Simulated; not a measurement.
# KCl (database structure): how the settings move a relaxation, part 3 of 3

Question: which choices in the input matter for KCl (database structure)?

Reference level DFT PBE, plane waves, PAW, scalar-relativistic, no spin polarisation. The steps go on from the part before.

## (5) Changed: mp_grid.grid [3, 3, 3], mp_grid.shift [0.5, 0.5, 0.5]

Input file input.yaml:

```yaml
crystal:
  lattice:
    - [0.0, 3.11481042, 3.11481042]
    - [3.11481042, 0.0, 3.11481042]
    - [3.11481042, 3.11481042, 0.0]
  atoms:
    - { symbol: K, position: [0.0, 0.0, 0.0] }
    - { symbol: Cl, position: [0.5, 0.5, 0.5] }
  symmetry: { tolerance: 0.0003 }
kpoints:
  mp_grid: { grid: [3, 3, 3], shift: [0.5, 0.5, 0.5] }
magnetization:
  spin_polarized: false
scf:
  occupations: { method: fermi_dirac }
hamiltonian:
  pseudopotentials: { kind: paw }
  xc: pbe
basis:
  ecutwfc: 420
output:
  forces: true
  stress: true
  eigenvalues: true
relax:
  max_steps: 40
  cell: {}
```

The run is started by

```bash
$ dft run input.yaml --threads 1 --pin off --max-ram 2560MiB --backend cpu --events-out ev --progress --plain --runs-dir out
```

The log of the run:

```text
Warning: crystal.symmetry: narrowed to the stabiliser of the k-point mesh — unitary ops 48 → 12; excluded 36 operations that carry a point of the 3×3×3 mesh (shift [0.5, 0.5, 0.5]) off the mesh (the run samples exactly the mesh kpoints.mp_grid names, as under crystal.symmetry.detect: false, and its converged state has the mesh's symmetry, not the crystal's; ε∞, the Born charges and the force constants of a linear response (`dielectric:` by the response, `phonons.method: dfpt`) are averaged over those of the crystal's operations that the state keeps within a tolerance, where `mesh_tensors`, `unaveraged_element` or `gamma_mean_max_change_ev_ang2` stands beside them; a row that `dielectric.field_direction` solves alone is averaged likewise, with nothing beside; a Γ-centred mesh of equal divisions is mapped onto itself by every operation and keeps the whole group, as does a half-shifted one under kpoints.further_shifts: images)
Warning: RAYON_NUM_THREADS=1 ignored (pool sized by the plan → 1); use --threads N
The last accepted step is kept in <dir> (removed where the run ends without a failure and the disk answers)
Engine: dft, aarch64-unknown-linux-gnu
Pseudopotentials: kind: paw
Pseudopotential: K, paw, valence charge 9, recommended cutoff 420 eV (normal), K.paw
Pseudopotential: Cl, paw, valence charge 7, recommended cutoff 420 eV (normal), Cl.paw
Functional definition: PBE
  parameter kappa = 0.804
  parameter beta = 0.06672455060314922
  exchange = pbe_x(kappa = kappa, mu = beta*pi^2/3)
  correlation = pbe_c(beta = beta)
Crystal: 2 atoms, lattice volume = 60.440 Å³
Basis set: ecut = 420 eV, 1243 PW (Γ), exchange–correlation on 60×60×60 points (8 copies of the dense FFT grid, shifted against one another)
Bands: 12, of which v1, the nominal top of the filled ones, is band 8 counted from 1 (7 counted from 0)
Symmetry: 12 space group operations
k-points: 6 of 27
Non-local potential: K, projectors of the file, l = 0: 3, l = 1: 2, l = 2: 2
Non-local potential: Cl, projectors of the file, l = 0: 2, l = 1: 2, l = 2: 2
PAW form: soft (Blöchl's): semilocal exchange-correlation on the pseudo side does not see the compensation charge
PAW one-centre angular grid: K, 110 points (default); XC on 64 Gauss nodes
PAW one-centre angular grid: Cl, 110 points (default); XC on 64 Gauss nodes
Initial density: superposition of atomic densities (neutral atoms: chi_scale 0, normalization atom), corrected by the library's trained network
Initial wavefunctions: pseudopotential atomic-orbital guess
Functional: x = pbe(κ = 0.804, μ = 0.2195149727645171), c = pbe(β = 0.06672455060314922)
SCF iter   1: F=—  HF=-2621.208104 eV  |F-HF|=—  |Δ(HF+E_count)|=         —  Δρ=2.18e-4  dr2=1.46e-5  ethr=1.77e-3  ⟨swp⟩=5.5  Hψ=441  notcnv=0
preconditioner: auto → none  [insulator: Δε(μ)=6.034 eV  Ē_g=15.335 eV  σ=0.100 eV  W_gap=1.00  n_scr=14 (ndim 8)  ℏωp=17.9 eV  f_vac=0.077  D(μ)=0.00/eV (n_scr^D=0)  ε∞_Penn≈2.4]
SCF iter   2: F=—  HF=-2621.207906 eV  |F-HF|=—  |Δ(HF+E_count)|=   1.99e-4  Δρ=2.42e-4  dr2=5.35e-5  ethr=9.13e-8  ⟨swp⟩=3.7  Hψ=215  notcnv=0
SCF iter   3: F=—  HF=-2621.207892 eV  |F-HF|=—  |Δ(HF+E_count)|=   1.38e-5  Δρ=1.08e-4  dr2=9.25e-6  ethr=9.13e-8  ⟨swp⟩=2.0  Hψ=114  notcnv=0
SCF iter   4: F=—  HF=-2621.207892 eV  |F-HF|=—  |Δ(HF+E_count)|=   6.49e-8  Δρ=4.00e-5  dr2=1.20e-6  ethr=5.78e-8  ⟨swp⟩=2.0  Hψ=114  notcnv=0
SCF iter   5: F=—  HF=-2621.207892 eV  |F-HF|=—  |Δ(HF+E_count)|=   2.72e-7  Δρ=1.88e-5  dr2=2.68e-7  ethr=7.49e-9  ⟨swp⟩=2.3  Hψ=92  notcnv=0
SCF iter   6: F=-2621.207891 eV  HF=-2621.207891 eV  |F-HF|=1.54e-8  |Δ(HF+E_count)|=   8.63e-8  Δρ=5.07e-6  dr2=1.89e-8  ethr=6.25e-10  ⟨swp⟩=4.0  Hψ=210  notcnv=0
SCF 1 converged in 6 iterations: F = -2621.207891 eV  dr2 = 1.89e-8
relax step   1: F+E_penalty+E_count = -2621.20789143 eV  Δ(F+E_penalty+E_count) = +0.000e0 eV  max|allowed force component| = 5.654e-30 eV/Å  Δτ_max = 0.0000 Å  P = +1.396 GPa  Ω = 60.440 Å³  (6 SCF iters, dr2 threshold 1.00e-7 eV, accepted)
Crystal: 2 atoms, lattice volume = 62.904 Å³
Initial density: handed on by an earlier stage of this run
Initial wavefunctions: those handed on with the density
iter 1 solved again at ethr=9.45e-6 eV; its pass at ethr=3.10e-3 eV (dr2=1.51e-3 eV) is discarded
SCF iter   1: F=—  HF=-2621.223316 eV  |F-HF|=—  |Δ(HF+E_count)|=         —  Δρ=1.03e-3  dr2=1.55e-3  ethr=9.45e-6  ⟨swp⟩=1.2  Hψ=521  notcnv=0
preconditioner: auto → none  [insulator: Δε(μ)=5.918 eV  Ē_g=15.259 eV  σ=0.100 eV  W_gap=1.00  n_scr=14 (ndim 8)  ℏωp=17.5 eV  f_vac=0.102  D(μ)=0.00/eV (n_scr^D=0)  ε∞_Penn≈2.3]
SCF iter   2: F=—  HF=-2621.222730 eV  |F-HF|=—  |Δ(HF+E_count)|=   5.87e-4  Δρ=5.03e-4  dr2=1.52e-4  ethr=9.45e-6  ⟨swp⟩=2.0  Hψ=108  notcnv=0
SCF iter   3: F=—  HF=-2621.222723 eV  |F-HF|=—  |Δ(HF+E_count)|=   6.41e-6  Δρ=1.98e-4  dr2=2.30e-5  ethr=9.53e-7  ⟨swp⟩=2.0  Hψ=90  notcnv=0
SCF iter   4: F=—  HF=-2621.222734 eV  |F-HF|=—  |Δ(HF+E_count)|=   1.09e-5  Δρ=5.22e-5  dr2=2.39e-6  ethr=1.44e-7  ⟨swp⟩=2.7  Hψ=111  notcnv=0
SCF iter   5: F=-2621.222736 eV  HF=-2621.222736 eV  |F-HF|=1.34e-7  |Δ(HF+E_count)|=   1.41e-6  Δρ=8.66e-6  dr2=5.78e-8  ethr=1.25e-9  ⟨swp⟩=4.2  Hψ=403  notcnv=0
SCF 2 converged in 5 iterations: F = -2621.222736 eV  dr2 = 5.78e-8
relax step   2: F+E_penalty+E_count = -2621.22273597 eV  Δ(F+E_penalty+E_count) = -1.484e-2 eV  max|allowed force component| = 3.155e-29 eV/Å  Δτ_max = 0.0000 Å  P = +0.565 GPa  Ω = 62.904 Å³  energy of the carried Pulay correction = -1.966e-5 eV  (5 SCF iters, dr2 threshold 2.00e-7 eV, accepted)
Crystal: 2 atoms, lattice volume = 64.700 Å³
iter 1 solved again at ethr=4.89e-6 eV; its pass at ethr=3.10e-3 eV (dr2=7.82e-4 eV) is discarded
SCF iter   1: F=—  HF=-2621.226486 eV  |F-HF|=—  |Δ(HF+E_count)|=         —  Δρ=7.32e-4  dr2=8.19e-4  ethr=4.89e-6  ⟨swp⟩=2.0  Hψ=534  notcnv=0
preconditioner: auto → none  [insulator: Δε(μ)=5.791 eV  Ē_g=15.197 eV  σ=0.100 eV  W_gap=1.00  n_scr=14 (ndim 8)  ℏωp=17.3 eV  f_vac=0.109  D(μ)=0.00/eV (n_scr^D=0)  ε∞_Penn≈2.3]
SCF iter   2: F=—  HF=-2621.226186 eV  |F-HF|=—  |Δ(HF+E_count)|=   3.00e-4  Δρ=3.60e-4  dr2=8.19e-5  ethr=4.89e-6  ⟨swp⟩=2.0  Hψ=108  notcnv=0
SCF iter   3: F=—  HF=-2621.226187 eV  |F-HF|=—  |Δ(HF+E_count)|=   1.08e-6  Δρ=1.40e-4  dr2=1.21e-5  ethr=5.12e-7  ⟨swp⟩=2.0  Hψ=90  notcnv=0
SCF iter   4: F=—  HF=-2621.226194 eV  |F-HF|=—  |Δ(HF+E_count)|=   6.74e-6  Δρ=2.12e-5  dr2=3.71e-7  ethr=7.55e-8  ⟨swp⟩=2.8  Hψ=119  notcnv=0
SCF iter   5: F=-2621.226194 eV  HF=-2621.226194 eV  |F-HF|=4.64e-8  |Δ(HF+E_count)|=   5.54e-7  Δρ=6.02e-6  dr2=1.79e-8  ethr=1.25e-9  ⟨swp⟩=5.5  Hψ=326  notcnv=0
SCF 3 converged in 5 iterations: F = -2621.226194 eV  dr2 = 1.79e-8
relax step   3: F+E_penalty+E_count = -2621.22619430 eV  Δ(F+E_penalty+E_count) = -3.458e-3 eV  max|allowed force component| = 3.418e-30 eV/Å  Δτ_max = 0.0000 Å  P = +0.066 GPa  Ω = 64.700 Å³  energy of the carried Pulay correction = -3.350e-5 eV  (5 SCF iters, dr2 threshold 2.00e-7 eV, accepted)
Crystal: 2 atoms, lattice volume = 64.946 Å³
iter 1 solved again at ethr=9.55e-8 eV; its pass at ethr=3.10e-3 eV (dr2=1.53e-5 eV) is discarded
SCF iter   1: F=—  HF=-2621.226242 eV  |F-HF|=—  |Δ(HF+E_count)|=         —  Δρ=1.01e-4  dr2=1.53e-5  ethr=9.55e-8  ⟨swp⟩=2.5  Hψ=523  notcnv=0
preconditioner: auto → none  [insulator: Δε(μ)=5.746 eV  Ē_g=15.183 eV  σ=0.100 eV  W_gap=1.00  n_scr=14 (ndim 8)  ℏωp=17.2 eV  f_vac=0.106  D(μ)=0.00/eV (n_scr^D=0)  ε∞_Penn≈2.3]
SCF iter   2: F=—  HF=-2621.226241 eV  |F-HF|=—  |Δ(HF+E_count)|=   1.31e-6  Δρ=4.91e-5  dr2=1.57e-6  ethr=9.53e-8  ⟨swp⟩=2.0  Hψ=108  notcnv=0
SCF iter   3: F=—  HF=-2621.226246 eV  |F-HF|=—  |Δ(HF+E_count)|=   5.28e-6  Δρ=1.94e-5  dr2=2.39e-7  ethr=9.83e-9  ⟨swp⟩=2.0  Hψ=90  notcnv=0
SCF iter   4: F=—  HF=-2621.226247 eV  |F-HF|=—  |Δ(HF+E_count)|=   1.72e-7  Δρ=7.35e-6  dr2=5.16e-8  ethr=1.49e-9  ⟨swp⟩=2.3  Hψ=94  notcnv=0
SCF iter   5: F=-2621.226247 eV  HF=-2621.226247 eV  |F-HF|=2.87e-9  |Δ(HF+E_count)|=   2.84e-8  Δρ=1.47e-6  dr2=2.13e-9  ethr=7.73e-11  ⟨swp⟩=5.0  Hψ=351  notcnv=0
SCF 4 converged in 5 iterations: F = -2621.226247 eV  dr2 = 2.13e-9
relax step   4: F+E_penalty+E_count = -2621.22624658 eV  Δ(F+E_penalty+E_count) = -5.228e-5 eV  max|allowed force component| = 1.630e-29 eV/Å  Δτ_max = 0.0000 Å  P = +0.003 GPa  Ω = 64.946 Å³  energy of the carried Pulay correction = -3.537e-5 eV  (5 SCF iters, dr2 threshold 1.24e-8 eV, accepted)
Basis set: ecut = 420 eV, 1243 PW (Γ), exchange–correlation on 64×64×64 points (8 copies of the dense FFT grid, shifted against one another)
Initial wavefunctions: pseudopotential atomic-orbital guess (no wavefunctions were taken with the density)
iter 1 solved again at ethr=4.61e-7 eV; its pass at ethr=3.10e-3 eV (dr2=7.38e-5 eV) is discarded
SCF iter   1: F=—  HF=-2621.226266 eV  |F-HF|=—  |Δ(HF+E_count)|=         —  Δρ=2.88e-5  dr2=5.32e-8  ethr=4.61e-7  ⟨swp⟩=2.8  Hψ=626  notcnv=0
eigensolver tolerance schedule: the retry pair's looser diagonalisation over-reported the residual by 1384.31 of it (diagonalisation noise at 0.26 of the residual, at the tolerance the schedule requests for it); recorded, not acted on — ethr = c·dr2/N_el stays at c = 1.0e-1
preconditioner: auto → none  [insulator: Δε(μ)=5.742 eV  Ē_g=15.182 eV  σ=0.100 eV  W_gap=1.00  n_scr=14 (ndim 8)  ℏωp=17.2 eV  f_vac=0.098  D(μ)=0.00/eV (n_scr^D=0)  ε∞_Penn≈2.3]
SCF iter   2: F=—  HF=-2621.226293 eV  |F-HF|=—  |Δ(HF+E_count)|=   2.70e-5  Δρ=1.45e-5  dr2=1.33e-8  ethr=3.33e-10  ⟨swp⟩=2.2  Hψ=121  notcnv=0
SCF iter   3: F=—  HF=-2621.226294 eV  |F-HF|=—  |Δ(HF+E_count)|=   1.77e-6  Δρ=6.64e-7  dr2=2.79e-10  ethr=8.29e-11  ⟨swp⟩=2.0  Hψ=114  notcnv=0
SCF iter   4: F=—  HF=-2621.226294 eV  |F-HF|=—  |Δ(HF+E_count)|=  7.06e-10  Δρ=2.69e-7  dr2=2.40e-11  ethr=1.74e-12  ⟨swp⟩=2.3  Hψ=116  notcnv=0
SCF iter   5: F=-2621.226294 eV  HF=-2621.226294 eV  |F-HF|=9.55e-12  |Δ(HF+E_count)|=  7.41e-11  Δρ=8.27e-8  dr2=1.25e-12  ethr=1.00e-12  ⟨swp⟩=5.0  Hψ=258  notcnv=0
SCF 5 converged in 5 iterations: F = -2621.226294 eV  dr2 = 1.25e-12
relax step   5: F+E_penalty+E_count = -2621.22629431 eV  Δ(F+E_penalty+E_count) = -4.773e-5 eV  max|allowed force component| = 1.735e-29 eV/Å  Δτ_max = 0.0000 Å  P = +0.004 GPa  Ω = 64.946 Å³  stress off target by 6.57e-3 GPa  SCF on the basis re-selected at this cell (its energy is not comparable with the rows above)  (5 SCF iters)
basis re-selected at this cell: Δ(F+E_penalty+E_count) = -4.773e-5 eV, ΔP = +0.001 GPa vs the last step (what re-selecting the basis moved, of the pressure what is left beyond the Pulay correction that the steps carried, after the strain that the cell walked since its last selection, with what the two solves' SCF thresholds leave and, on support functions, any second-order correction that the steps lacked; it is no measure of the basis error at this ecutwfc). The dense FFT grid was sized anew with the basis: this SCF ran on 32×32×32 points, the steps before it on 30×30×30, so part of this shift can come from that change (see relax.cell in the input reference). This SCF's stress stands 6.57e-3 GPa from its target on what of the cell is left free (relax.cell.stress_tol is 5.00e-2 GPa) and its largest allowed force component is 1.74e-29 eV/Å (relax.f_tol is 1.00e-2 eV/Å): within both
SCF converged after 5 iterations
Free energy (F): -2621.226294 eV
Harris-Foulkes:  -2621.226294 eV  (|F-HF|=9.55e-12)
Internal energy: -2621.226294 eV  (E = F + TS)
E sigma→0 (E₀):  -2621.226294 eV
Fermi energy:    3.466522 eV
--- Per-component energies (eV) ---
  E_band       = -136.400501
  E_kinetic    = 415.794389
  E_local      = -853.072494  (includes V_loc(G=0)·N_el)
  E_nonlocal   = 41.007885
  E_hartree    = 286.741742
  E_xc         = -243.071467
  E_vxc        = -287.879286  (∫ρ·V_xc dr)
  E_paw        = -1441.148492  (= ΣΔE_a)
  E_vpaw       = -25.734568  (= ΣTr[D̂ρ^β])
  E_aug_tail   = 0.000086  (compensation charges beyond the density's cutoff)
  E_ewald      = -827.477944
  E_smearing   = -0.000000  (= −TS)
  E_closure    = 0.000000  (closes the sum)
  Σ components = -2621.226294   (vs F -2621.226294, Δ=0.00e0)
--- Forces (eV/Å), atoms counted from 1 ---
  atom   1  K     -0.00000000    -0.00000000     0.00000000
  atom   2  Cl     0.00000000     0.00000000     0.00000000
  max |Σ_I F_I| component: 3.26e-29 eV/Å
--- Stress (GPa, compression-positive) ---
        0.004370      -0.002195      -0.002195
       -0.002195       0.004370      -0.002195
       -0.002195      -0.002195       0.004370
  P = ⅓ Tr σ = 0.0044 GPa (0.044 kbar)
--- Band table (eV; the first three rows and the last of 6) ---
  k-point 0: bands = ["-26.7091", "-11.5356", "-10.1735", "-10.1735", "-10.1134", "0.2942", "0.5038", "0.5038", "6.2454", "8.7553", "9.2411", "9.2411"]
  k-point 1: bands = ["-26.7028", "-11.6068", "-10.2107", "-10.1797", "-10.0065", "-0.2350", "0.2846", "0.2966", "8.0344", "8.7459", "10.3951", "10.5123"]
  k-point 2: bands = ["-26.7050", "-11.5667", "-10.1910", "-10.1903", "-10.0632", "-0.0709", "0.3768", "0.4154", "7.3457", "8.1270", "10.2720", "10.4006"]
  k-point 5: bands = ["-26.7026", "-11.6578", "-10.1799", "-10.1799", "-9.9552", "-0.3984", "0.2854", "0.2854", "8.0430", "9.0280", "10.9488", "10.9488"]
--- Relaxed structure (4 steps of the walk, 4 accepted, 1 SCFs on fresh bases) ---
  F+E_penalty+E_count = -2621.22629431 eV   max|allowed force component| = 1.735e-29 eV/Å   (the final SCF, on the basis selected at the relaxed cell)
  cell:  # Å, volume = 64.9457 Å³
    - [-0.007147407358470829, 3.186793817502392, 3.186793817502392]
    - [3.186793817502392, -0.00714740735847084, 3.186793817502392]
    - [3.186793817502392, 3.186793817502392, -0.007147407358470834]
  atoms:
    - { symbol: K, position: [-6.762806054416432e-36, 2.898345451892757e-36, 7.406882821503712e-36] }
    - { symbol: Cl, position: [0.5000000000000002, 0.5000000000000002, 0.5000000000000001] }
```

It took 2.8 s on 1 thread of Arm Neoverse V1, shared host; peak memory 0.28 GiB.

Changing the k-point mesh moves the energy by -0.1 meV/atom, and the gap on the mesh goes from 5.05 to 5.74 eV. Sampling errors of the energy have no fixed sign. The relaxations can also end on different shapes, since the mesh sets the symmetry kept. A gap read on a mesh depends on which points the mesh holds, and a coarse mesh shifts the density too.

## (6) Changing settings: occupations.width 0.2, preconditioner ldos

Input file input.yaml:

```yaml
crystal:
  lattice:
    - [0.0, 3.11481042, 3.11481042]
    - [3.11481042, 0.0, 3.11481042]
    - [3.11481042, 3.11481042, 0.0]
  atoms:
    - { symbol: K, position: [0.0, 0.0, 0.0] }
    - { symbol: Cl, position: [0.5, 0.5, 0.5] }
  symmetry: { tolerance: 0.0003 }
kpoints:
  mp_grid: { grid: [5, 5, 5], shift: [0, 0, 0] }
magnetization:
  spin_polarized: false
scf:
  occupations: { method: fermi_dirac, width: 0.2 }
  mixing: { preconditioner: ldos }
hamiltonian:
  pseudopotentials: { kind: paw }
  xc: pbe
basis:
  ecutwfc: 420
output:
  forces: true
  stress: true
  eigenvalues: true
relax:
  max_steps: 40
  cell: {}
```

The run is started by

```bash
$ dft run input.yaml --threads 1 --pin off --max-ram 2560MiB --backend cpu --events-out ev --progress --plain --runs-dir out
```

The log of the run, cut to the lines that bear on the results:

```text
Warning: RAYON_NUM_THREADS=1 ignored (pool sized by the plan → 1); use --threads N
[...]
band count auto-derived: 13 (N_el = 16.0; filled up to band 8; 12 by the electrons, moments and atoms)
[...]
[... 4 set-up lines as earlier in the session ...]
[...]
Crystal: 2 atoms, lattice volume = 60.440 Å³
[...]
  F+E_penalty+E_count = -2621.22609574 eV   max|allowed force component| = 5.588e-30 eV/Å   (the final SCF, on the basis selected at the relaxed cell)
  cell:  # Å, volume = 64.9537 Å³
    - [1.0955049870725519e-33, 3.190494046370788, 3.190494046370788]
    - [3.190494046370788, 2.1018409635694307e-34, 3.190494046370788]
    - [3.190494046370788, 3.190494046370788, -4.7769112808396156e-34]
  atoms:
    - { symbol: K, position: [-3.703441410805748e-36, 3.864460602507274e-36, 8.372997972296307e-36] }
    - { symbol: Cl, position: [0.5, 0.5, 0.5] }
```

Run time: 3.7 s. Hardware: 1 thread of Arm Neoverse V1, shared host; peak memory 0.29 GiB.

Changing the smearing and mixing leaves the energy as it was (0.0 meV/atom).

## (7) Comparison

What follows sums up all 3 parts.

```
                                                                             run     ending       energy change  pressure (GPa)  gap (eV)  force (eV/Å)  cycles   time
                                                                       reference  converged                   0             0.0      5.05          0.00      26  3.5 s
                      1: occupations.method cold, occupations.width 0.01, xc lda  converged      not comparable             0.0      5.11          0.00      26  3.3 s
2: pseudopotentials.kind nc, pseudopotentials.accuracy standard, ecutrho_ratio 4  converged      not comparable             0.0      5.09          0.00      61  7.6 s
                        3: mp_grid.grid [3, 3, 3], mp_grid.shift [0.5, 0.5, 0.5]  converged       -0.1 meV/atom             0.0      5.74          0.00      26  2.8 s
                                   4: occupations.width 0.2, preconditioner ldos  converged  0.0 meV/atom (σ→0)             0.0      5.05          0.00      26  3.7 s
```

Times don't compare one to one where runs were asked for different outputs or read a saved state (see the inputs); cycles may leave out searches for a lower state.

Run 2 ran under the cutoff that the potentials recommend, as the log warns, so basis error is mixed into its values, and swamps them where the cutoff is far short.

The gaps are Kohn-Sham values of a semilocal functional, not quasiparticle or optical gaps. Such gaps usually fall short of the measured ones.
